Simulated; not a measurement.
# Ni3Ge: tests of the settings, part 3 of 4

The task, for Ni3Ge: relax the cell with several choices of dispersion correction.

DFT PBEsol, scalar-relativistic, plane waves, PAW for the base; runs at other levels say so in their headings and inputs. Earlier steps stand in the parts before. Steps at another level of theory say so in their titles or inputs.

## 5. Relaxation, dispersion correction: D4

The input, input.yaml:

```yaml
crystal:
  lattice:
    - [3.5303341067, 0.0, 0.0]
    - [0.0, 3.5303341067, 0.0]
    - [0.0, 0.0, 3.5303341067]
  atoms:
    - { symbol: Ni, position: [0.5, 0.0, 0.5] }
    - { symbol: Ni, position: [0.0, 0.5, 0.5] }
    - { symbol: Ni, position: [0.5, 0.5, 0.0] }
    - { symbol: Ge, position: [0.0, 0.0, 0.0] }
basis:
  ecutwfc: 420
kpoints:
  mp_grid: { grid: [12, 12, 12] }
hamiltonian:
  xc: pbesol
  dispersion: d4
scf:
  occupations: { method: gaussian, width: 0.1 }
output:
  forces: true
  stress: true
  eigenvalues: true
relax:
  adjacent_minimum: "off"
  f_tol: 0.01
  max_steps: 60
  cell: { stress_tol: 0.05 }
```

Run with:

```bash
> dft run input.yaml --threads 1 --pin off --max-ram 2560MiB --backend cpu --events-out ev --progress --plain --runs-dir out
```

Standard output:

```text
Warning: RAYON_NUM_THREADS=1 ignored (pool sized by the plan → 1); use --threads N
Engine: dft, x86_64-unknown-linux-gnu
Pseudopotentials: kind: paw
Pseudopotential: Ni, paw, valence charge 18, recommended cutoff 420 eV (normal), Ni.paw
Pseudopotential: Ge, paw, valence charge 14, recommended cutoff 420 eV (normal), Ge.paw
Functional definition: PBEsol
  exchange = pbesol_x
  correlation = pbesol_c
Crystal: 4 atoms, lattice volume = 43.999 Å³
Basis set: ecut = 420 eV, 847 PW (Γ), exchange–correlation on 48×48×48 points (8 copies of the dense FFT grid, shifted against one another)
Bands: 41, of which v1, the nominal top of the filled ones, is band 34 counted from 1 (33 counted from 0)
Symmetry: 48 space group operations
Space group: Pm-3m (ITA 221), of the structure as read, at distance tolerance 3.5e-5 Å
k-points: 84 of 1728
Non-local potential: Ni, projectors of the file, l = 0: 3, l = 1: 2, l = 2: 3, l = 3: 1
Non-local potential: Ge, projectors of the file, l = 0: 2, l = 1: 2, l = 2: 3, l = 3: 1
PAW form: soft (Blöchl's): semilocal exchange-correlation on the pseudo side does not see the compensation charge
PAW frozen core: Ni, regenerated for the run's functional, and the local potential with it (the file was generated under x = pbe(κ = 0.804, μ = 0.2195149727645171), c = pbe(β = 0.06672455060314922))
PAW frozen core: Ge, regenerated for the run's functional, and the local potential with it (the file was generated under x = pbe(κ = 0.804, μ = 0.2195149727645171), c = pbe(β = 0.06672455060314922))
PAW one-centre angular grid: Ni, 590 points (default); XC on 64 Gauss nodes
PAW one-centre angular grid: Ge, 590 points (default); XC on 64 Gauss nodes
Initial density: superposition of atomic densities (neutral atoms: chi_scale 0, normalization atom), corrected by the library's trained network
Initial wavefunctions: pseudopotential atomic-orbital guess
Functional: x = pbesol(κ = 0.804, μ = 0.12345679012345678), c = pbesol(β = 0.046)
SCF iter   1: F=—  HF=-21670.948840 eV  |F-HF|=—  |Δ(HF+E_count)|=         —  Δρ=2.01e-2  dr2=9.21e-2  ethr=1.77e-3  ⟨swp⟩=5.6  Hψ=11047  notcnv=0  defer=31
preconditioner: auto → Kerker (q_TF=auto, 2.934 Å⁻¹)  [metal: Δε(μ)=0.028 eV  Ē_g=13.221 eV  σ=0.100 eV  W_gap=0.15  n_scr=18 (ndim 8)  ℏωp=37.1 eV  f_vac=0.000  D(μ)=2.13/eV (n_scr^D=18)]
SCF iter   2: F=—  HF=-21670.931903 eV  |F-HF|=—  |Δ(HF+E_count)|=   1.69e-2  Δρ=4.83e-3  dr2=5.75e-3  ethr=1.36e-4  ⟨swp⟩=2.4  Hψ=6379  notcnv=0  defer=141
SCF iter   3: F=—  HF=-21670.930729 eV  |F-HF|=—  |Δ(HF+E_count)|=   1.17e-3  Δρ=1.45e-3  dr2=6.87e-4  ethr=8.45e-6  ⟨swp⟩=1.6  Hψ=3744  notcnv=0  defer=141
SCF iter   4: F=—  HF=-21670.930491 eV  |F-HF|=—  |Δ(HF+E_count)|=   2.39e-4  Δρ=3.43e-4  dr2=6.85e-5  ethr=1.01e-6  ⟨swp⟩=2.0  Hψ=4653  notcnv=0  defer=141
SCF iter   5: F=—  HF=-21670.930485 eV  |F-HF|=—  |Δ(HF+E_count)|=   5.76e-6  Δρ=2.63e-4  dr2=4.12e-5  ethr=1.01e-7  ⟨swp⟩=2.2  Hψ=4628  notcnv=0  defer=141
SCF iter   6: F=—  HF=-21670.930472 eV  |F-HF|=—  |Δ(HF+E_count)|=   1.30e-5  Δρ=5.57e-5  dr2=2.07e-6  ethr=6.07e-8  ⟨swp⟩=2.0  Hψ=4433  notcnv=0  defer=141
SCF iter   7: F=-21670.930472 eV  HF=-21670.930472 eV  |F-HF|=1.13e-7  |Δ(HF+E_count)|=   1.93e-7  Δρ=1.39e-5  dr2=9.69e-8  ethr=1.47e-10  ⟨swp⟩=7.7  Hψ=16810  notcnv=0
SCF 1 converged in 7 iterations: F = -21670.930472 eV  dr2 = 9.69e-8
relax step   1: F+E_penalty+E_count = -21670.93047182 eV  Δ(F+E_penalty+E_count) = +0.000e0 eV  max|allowed force component| = 2.732e-28 eV/Å  Δτ_max = 0.0000 Å  P = -4.733 GPa  Ω = 43.999 Å³  (7 SCF iters, dr2 threshold 1.00e-7 eV, accepted)
Crystal: 4 atoms, lattice volume = 43.451 Å³
Initial density: handed on by an earlier stage of this run
Initial wavefunctions: those handed on with the density
iter 1 solved again at ethr=8.62e-7 eV; its pass at ethr=3.10e-3 eV (dr2=5.86e-4 eV) is discarded
SCF iter   1: F=—  HF=-21670.942499 eV  |F-HF|=—  |Δ(HF+E_count)|=         —  Δρ=1.34e-3  dr2=5.18e-4  ethr=8.62e-7  ⟨swp⟩=1.8  Hψ=14885  notcnv=0
preconditioner: auto → Kerker (q_TF=auto, 2.940 Å⁻¹)  [metal: Δε(μ)=0.031 eV  Ē_g=13.348 eV  σ=0.100 eV  W_gap=0.17  n_scr=18 (ndim 8)  ℏωp=37.4 eV  f_vac=0.000  D(μ)=2.05/eV (n_scr^D=18)]
SCF iter   2: F=—  HF=-21670.942408 eV  |F-HF|=—  |Δ(HF+E_count)|=   9.01e-5  Δρ=5.29e-4  dr2=1.36e-4  ethr=7.62e-7  ⟨swp⟩=1.3  Hψ=3856  notcnv=0
SCF iter   3: F=—  HF=-21670.942366 eV  |F-HF|=—  |Δ(HF+E_count)|=   4.26e-5  Δρ=1.83e-4  dr2=2.89e-5  ethr=2.00e-7  ⟨swp⟩=2.1  Hψ=4151  notcnv=0
SCF iter   4: F=—  HF=-21670.942358 eV  |F-HF|=—  |Δ(HF+E_count)|=   8.23e-6  Δρ=1.18e-4  dr2=6.70e-6  ethr=4.25e-8  ⟨swp⟩=2.0  Hψ=4791  notcnv=0
SCF iter   5: F=—  HF=-21670.942356 eV  |F-HF|=—  |Δ(HF+E_count)|=   1.77e-6  Δρ=3.27e-5  dr2=5.42e-7  ethr=9.85e-9  ⟨swp⟩=2.0  Hψ=4022  notcnv=0
SCF iter   6: F=-21670.942356 eV  HF=-21670.942356 eV  |F-HF|=2.85e-8  |Δ(HF+E_count)|=   2.80e-7  Δρ=1.25e-5  dr2=2.78e-8  ethr=5.88e-10  ⟨swp⟩=5.1  Hψ=14105  notcnv=0
SCF 2 converged in 6 iterations: F = -21670.942356 eV  dr2 = 2.78e-8
relax step   2: F+E_penalty+E_count = -21670.94235562 eV  Δ(F+E_penalty+E_count) = -1.188e-2 eV  max|allowed force component| = 4.917e-29 eV/Å  Δτ_max = 0.0000 Å  P = -2.058 GPa  Ω = 43.451 Å³  energy of the carried Pulay correction = +2.067e-4 eV  (6 SCF iters, dr2 threshold 4.00e-7 eV, accepted)
Crystal: 4 atoms, lattice volume = 43.038 Å³
iter 1 solved again at ethr=4.75e-7 eV; its pass at ethr=3.10e-3 eV (dr2=3.23e-4 eV) is discarded
SCF iter   1: F=—  HF=-21670.945147 eV  |F-HF|=—  |Δ(HF+E_count)|=         —  Δρ=1.02e-3  dr2=2.96e-4  ethr=4.75e-7  ⟨swp⟩=2.1  Hψ=14530  notcnv=0
preconditioner: auto → Kerker (q_TF=auto, 2.944 Å⁻¹)  [metal: Δε(μ)=0.030 eV  Ē_g=13.423 eV  σ=0.100 eV  W_gap=0.17  n_scr=18 (ndim 8)  ℏωp=37.5 eV  f_vac=0.000  D(μ)=2.04/eV (n_scr^D=18)]
SCF iter   2: F=—  HF=-21670.945099 eV  |F-HF|=—  |Δ(HF+E_count)|=   4.77e-5  Δρ=4.18e-4  dr2=8.03e-5  ethr=4.35e-7  ⟨swp⟩=1.1  Hψ=3449  notcnv=0
SCF iter   3: F=—  HF=-21670.945076 eV  |F-HF|=—  |Δ(HF+E_count)|=   2.32e-5  Δρ=1.28e-4  dr2=1.48e-5  ethr=1.18e-7  ⟨swp⟩=2.0  Hψ=3965  notcnv=0
SCF iter   4: F=—  HF=-21670.945072 eV  |F-HF|=—  |Δ(HF+E_count)|=   3.88e-6  Δρ=8.23e-5  dr2=3.10e-6  ethr=2.17e-8  ⟨swp⟩=2.0  Hψ=4879  notcnv=0
iter 5 did not close the SCF: its close was put off for the readings that it lacked (scf_convergence_deferred on its scf_iter line)
SCF iter   5: F=-21670.945071 eV  HF=-21670.945071 eV  |F-HF|=3.36e-7  |Δ(HF+E_count)|=   7.14e-7  Δρ=1.60e-5  dr2=1.33e-7  ethr=4.55e-9  ⟨swp⟩=2.0  Hψ=4108  notcnv=0
SCF iter   6: F=-21670.945071 eV  HF=-21670.945071 eV  |F-HF|=1.28e-9  |Δ(HF+E_count)|=   1.11e-7  Δρ=1.19e-5  dr2=2.51e-8  ethr=1.96e-10  ⟨swp⟩=2.3  Hψ=11904  notcnv=0
SCF 3 converged in 6 iterations: F = -21670.945071 eV  dr2 = 2.51e-8
relax step   3: F+E_penalty+E_count = -21670.94507100 eV  Δ(F+E_penalty+E_count) = -2.715e-3 eV  max|allowed force component| = 3.394e-30 eV/Å  Δτ_max = 0.0000 Å  P = +0.090 GPa  Ω = 43.038 Å³  energy of the carried Pulay correction = +3.639e-4 eV  (6 SCF iters, dr2 threshold 4.00e-7 eV, accepted)
Crystal: 4 atoms, lattice volume = 43.056 Å³
iter 1 solved again at ethr=6.76e-10 eV; its pass at ethr=3.10e-3 eV (dr2=4.59e-7 eV) is discarded
SCF iter   1: F=—  HF=-21670.945067 eV  |F-HF|=—  |Δ(HF+E_count)|=         —  Δρ=3.46e-5  dr2=3.92e-7  ethr=6.76e-10  ⟨swp⟩=2.2  Hψ=14121  notcnv=0
preconditioner: auto → Kerker (q_TF=auto, 2.944 Å⁻¹)  [metal: Δε(μ)=0.030 eV  Ē_g=13.425 eV  σ=0.100 eV  W_gap=0.17  n_scr=18 (ndim 8)  ℏωp=37.5 eV  f_vac=0.000  D(μ)=2.04/eV (n_scr^D=18)]
SCF iter   2: F=—  HF=-21670.945069 eV  |F-HF|=—  |Δ(HF+E_count)|=   2.54e-6  Δρ=1.49e-5  dr2=1.08e-7  ethr=5.77e-10  ⟨swp⟩=2.4  Hψ=5277  notcnv=0
SCF iter   3: F=—  HF=-21670.945069 eV  |F-HF|=—  |Δ(HF+E_count)|=   2.07e-8  Δρ=5.76e-6  dr2=2.66e-8  ethr=1.59e-10  ⟨swp⟩=2.8  Hψ=5217  notcnv=0
iter 4 did not close the SCF: its close was put off for the readings that it lacked (scf_convergence_deferred on its scf_iter line)
SCF iter   4: F=-21670.945069 eV  HF=-21670.945069 eV  |F-HF|=4.53e-9  |Δ(HF+E_count)|=   7.82e-9  Δρ=2.83e-6  dr2=3.68e-9  ethr=3.90e-11  ⟨swp⟩=2.0  Hψ=4683  notcnv=0
iter 5 did not close the SCF: its close was put off for the readings that it lacked (scf_convergence_deferred on its scf_iter line)
SCF iter   5: F=-21670.945069 eV  HF=-21670.945069 eV  |F-HF|=2.66e-10  |Δ(HF+E_count)|=   1.11e-9  Δρ=5.76e-7  dr2=1.90e-10  ethr=5.41e-12  ⟨swp⟩=2.0  Hψ=4095  notcnv=0
SCF iter   6: F=-21670.945069 eV  HF=-21670.945069 eV  |F-HF|=1.82e-11  |Δ(HF+E_count)|=  1.46e-11  Δρ=5.27e-7  dr2=5.51e-11  ethr=1.00e-12  ⟨swp⟩=2.0  Hψ=10458  notcnv=0
SCF 4 converged in 6 iterations: F = -21670.945069 eV  dr2 = 5.51e-11
relax step   4: F+E_penalty+E_count = -21670.94506925 eV  Δ(F+E_penalty+E_count) = +1.751e-6 eV  max|allowed force component| = 5.509e-29 eV/Å  Δτ_max = 0.0000 Å  P = -0.001 GPa  Ω = 43.056 Å³  energy of the carried Pulay correction = +3.573e-4 eV  (6 SCF iters, dr2 threshold 2.04e-8 eV, accepted)
Initial wavefunctions: pseudopotential atomic-orbital guess (no wavefunctions were taken with the density)
iter 1 solved again at ethr=3.26e-8 eV; its pass at ethr=3.10e-3 eV (dr2=2.22e-5 eV) is discarded
SCF iter   1: F=—  HF=-21670.944693 eV  |F-HF|=—  |Δ(HF+E_count)|=         —  Δρ=3.29e-5  dr2=6.13e-8  ethr=3.26e-8  ⟨swp⟩=3.2  Hψ=21318  notcnv=0
SCF iter   2: F=—  HF=-21670.944698 eV  |F-HF|=—  |Δ(HF+E_count)|=   4.55e-6  Δρ=2.17e-5  dr2=9.03e-8  ethr=9.01e-11  ⟨swp⟩=2.1  Hψ=6430  notcnv=0
SCF iter   3: F=—  HF=-21670.944698 eV  |F-HF|=—  |Δ(HF+E_count)|=   8.40e-9  Δρ=8.20e-6  dr2=1.29e-8  ethr=9.01e-11  ⟨swp⟩=1.2  Hψ=3771  notcnv=0
SCF iter   4: F=—  HF=-21670.944698 eV  |F-HF|=—  |Δ(HF+E_count)|=   2.64e-9  Δρ=2.32e-6  dr2=1.35e-9  ethr=1.89e-11  ⟨swp⟩=2.0  Hψ=5305  notcnv=0
SCF iter   5: F=—  HF=-21670.944698 eV  |F-HF|=—  |Δ(HF+E_count)|=  2.18e-11  Δρ=3.97e-7  dr2=3.23e-11  ethr=1.99e-12  ⟨swp⟩=2.0  Hψ=4919  notcnv=0
SCF iter   6: F=-21670.944698 eV  HF=-21670.944698 eV  |F-HF|=1.46e-11  |Δ(HF+E_count)|=  1.60e-10  Δρ=1.77e-7  dr2=1.76e-11  ethr=1.00e-12  ⟨swp⟩=4.8  Hψ=12754  notcnv=0
SCF 5 converged in 6 iterations: F = -21670.944698 eV  dr2 = 1.76e-11
relax step   5: F+E_penalty+E_count = -21670.94469785 eV  Δ(F+E_penalty+E_count) = +3.714e-4 eV  max|allowed force component| = 8.704e-29 eV/Å  Δτ_max = 0.0000 Å  P = +0.009 GPa  Ω = 43.056 Å³  stress off target by 8.55e-3 GPa  SCF on the basis re-selected at this cell (its energy is not comparable with the rows above)  (6 SCF iters)
basis re-selected at this cell: Δ(F+E_penalty+E_count) = +3.714e-4 eV, ΔP = +0.009 GPa vs the last step (what re-selecting the basis moved, of the pressure what is left beyond the Pulay correction that the steps carried, after the strain that the cell walked since its last selection, with what the two solves' SCF thresholds leave and, on support functions, any second-order correction that the steps lacked; it is no measure of the basis error at this ecutwfc). This SCF's stress stands 8.55e-3 GPa from its target on what of the cell is left free (relax.cell.stress_tol is 5.00e-2 GPa) and its largest allowed force component is 8.70e-29 eV/Å (relax.f_tol is 1.00e-2 eV/Å): within both
SCF converged after 6 iterations
Free energy (F): -21670.944698 eV
Harris-Foulkes:  -21670.944698 eV  (|F-HF|=1.46e-11)
Internal energy: -21670.934508 eV  (E = F + TS)
E sigma→0 (E₀):  -21670.939603 eV
Entropy (-TS):   -0.010190 eV (-2.547 meV/atom)
Fermi energy:    19.065863 eV
--- Per-component energies (eV) ---
  E_band       = -808.200641
  E_kinetic    = 970.957124
  E_local      = -12043.451389  (includes V_loc(G=0)·N_el)
  E_nonlocal   = 2336.703041
  E_hartree    = 5110.994267
  E_xc         = -332.505058
  E_vxc        = -398.262128  (∫ρ·V_xc dr)
  E_paw        = -6770.873492  (= ΣΔE_a)
  E_vpaw       = -1896.137649  (= ΣTr[D̂ρ^β])
  E_aug_tail   = 0.001886  (compensation charges beyond the density's cutoff)
  E_ewald      = -10943.110450
  E_disp       = -1.160240  (pairwise vdW)
  E_core_change = 1.509803  (= ΣΔE_core)
  E_smearing   = -0.010190  (= −TS)
  E_closure    = 0.000000  (closes the sum)
  Σ components = -21670.944698   (vs F -21670.944698, Δ=0.00e0)
--- Forces (eV/Å), atoms counted from 1 ---
  atom   1  Ni     0.00000000     0.00000000    -0.00000000
  atom   2  Ni     0.00000000     0.00000000    -0.00000000
  atom   3  Ni     0.00000000    -0.00000000     0.00000000
  atom   4  Ge    -0.00000000     0.00000000     0.00000000
  max |Σ_I F_I| component: 1.57e-28 eV/Å
--- Stress (GPa, compression-positive) ---
        0.008545      -0.000000       0.000000
       -0.000000       0.008545      -0.000000
        0.000000      -0.000000       0.008545
  P = ⅓ Tr σ = 0.0085 GPa (0.085 kbar)
--- Band table (eV; the first three rows and the last of 84) ---
  k-point 0: bands = ["-83.7907", "-83.7539", "-83.7539", "-44.4182", "-44.4182", "-44.4182", "-44.3602", "-44.3602", "-44.3602", "-44.1938", "-44.1938", "-44.1938", "-5.6053", "-5.6053", "-5.5891", "-5.5891", "-5.5891", "6.2709", "14.0030", "15.0985", "15.0985", "15.5298", "15.5298", "15.5298", "17.5546", "17.5546", "17.5546", "18.0095", "18.0095", "18.0095", "18.4609", "18.4609", "18.7740", "19.0983", "19.0983", "19.0983", "23.1913", "26.0368", "26.0368", "29.6976", "29.6976"]
  k-point 1: bands = ["-83.7902", "-83.7544", "-83.7539", "-44.4169", "-44.4169", "-44.4164", "-44.3607", "-44.3607", "-44.3604", "-44.1959", "-44.1947", "-44.1947", "-5.6049", "-5.6033", "-5.5891", "-5.5891", "-5.5890", "6.3516", "14.0147", "14.9517", "15.1548", "15.5167", "15.5167", "15.5499", "17.3051", "17.3051", "17.5309", "17.7384", "18.1981", "18.1981", "18.4608", "18.4656", "18.7389", "19.0984", "19.2423", "19.2423", "23.4371", "26.0307", "26.3230", "29.4497", "29.5224"]
  k-point 2: bands = ["-83.7885", "-83.7560", "-83.7538", "-44.4131", "-44.4131", "-44.4114", "-44.3619", "-44.3619", "-44.3607", "-44.2017", "-44.1972", "-44.1972", "-5.6039", "-5.5979", "-5.5891", "-5.5891", "-5.5887", "6.5897", "13.8901", "14.6333", "15.3175", "15.4710", "15.4710", "15.6074", "17.0073", "17.0073", "17.3304", "17.4634", "18.2588", "18.2588", "18.3862", "18.4555", "18.6394", "19.0986", "19.7420", "19.7420", "23.7966", "26.0127", "27.1760", "28.8381", "28.8381"]
  k-point 83: bands = ["-83.7660", "-83.7660", "-83.7660", "-44.4431", "-44.4431", "-44.4431", "-44.3645", "-44.3049", "-44.3049", "-44.3049", "-44.1609", "-44.1609", "-5.6033", "-5.6033", "-5.6033", "-5.5620", "-5.5620", "9.9030", "14.8052", "14.8052", "14.8052", "15.0856", "15.0856", "15.0856", "16.8001", "16.8001", "16.8001", "17.6769", "17.6769", "17.6769", "17.8584", "17.8584", "18.4048", "18.8588", "18.8588", "18.8588", "19.8427", "23.3545", "23.3545", "23.3545", "36.6530"]
--- Relaxed structure (4 steps of the walk, 4 accepted, 1 SCFs on fresh bases) ---
  F+E_penalty+E_count = -21670.94469785 eV   max|allowed force component| = 8.704e-29 eV/Å   (the final SCF, on the basis selected at the relaxed cell)
  cell:  # Å, volume = 43.0556 Å³
    - [3.504907725771765, 1.6851887013388314e-34, 1.2839532962581572e-34]
    - [1.043212053209753e-34, 3.504907725771765, 0.0]
    - [6.419766481290786e-35, 0.0, 3.504907725771765]
  atoms:
    - { symbol: Ni, position: [0.49999999999999994, -4.887107536292648e-35, 0.49999999999999994] }
    - { symbol: Ni, position: [1.307017131797429e-34, 0.49999999999999994, 0.49999999999999994] }
    - { symbol: Ni, position: [0.49999999999999994, 0.49999999999999994, 7.955756454381484e-36] }
    - { symbol: Ge, position: [-8.751332099841896e-35, 2.3867269363360542e-35, -1.1365366363129764e-36] }
```

Wall time 72 s (1 thread of Intel Xeon at 2.50GHz (Skylake/Cascade Lake), shared host); peak memory 0.45 GiB.

Relaxation path:

| step | E - E(step 1) (eV/cell) | largest force component (eV/Å) | pressure (GPa) | volume (Å³) |
| --- | --- | --- | --- | --- |
| 1 | 0.0000 | 0.0000 | -4.73 | 44.00 |
| 2 | -0.0119 | 0.0000 | -2.06 | 43.45 |
| 3 | -0.0146 | 0.0000 | 0.09 | 43.04 |
| 4 | -0.0146 | 0.0000 | 0.00 | 43.06 |
| 5 | -0.0142 | 0.0000 | 0.01 | 43.06 |

Step 1 is the start. Step 5 repeats the geometry before it on a plane-wave basis chosen anew for that cell, so its energy need not be comparable with the rows above.

|  | before | after | change |
| --- | --- | --- | --- |
| a (Å) | 3.530 | 3.505 | -0.7 % |
| b (Å) | 3.530 | 3.505 | -0.7 % |
| c (Å) | 3.530 | 3.505 | -0.7 % |
| volume (Å³/atom) | 11.00 | 10.76 | -2.1 % |
| shortest distance (Å) | 2.496 | 2.478 | -0.7 % |
| space group (0.01 Å) | Pm-3m | Pm-3m | same |

Forces and stress were held to the start's 48 operations: a distortion of lower symmetry was not tested.

Result: -5417.7349 eV/atom at zero smearing, volume 10.76 Å³/atom and no gap on the mesh.

[end of part 3 of 4]
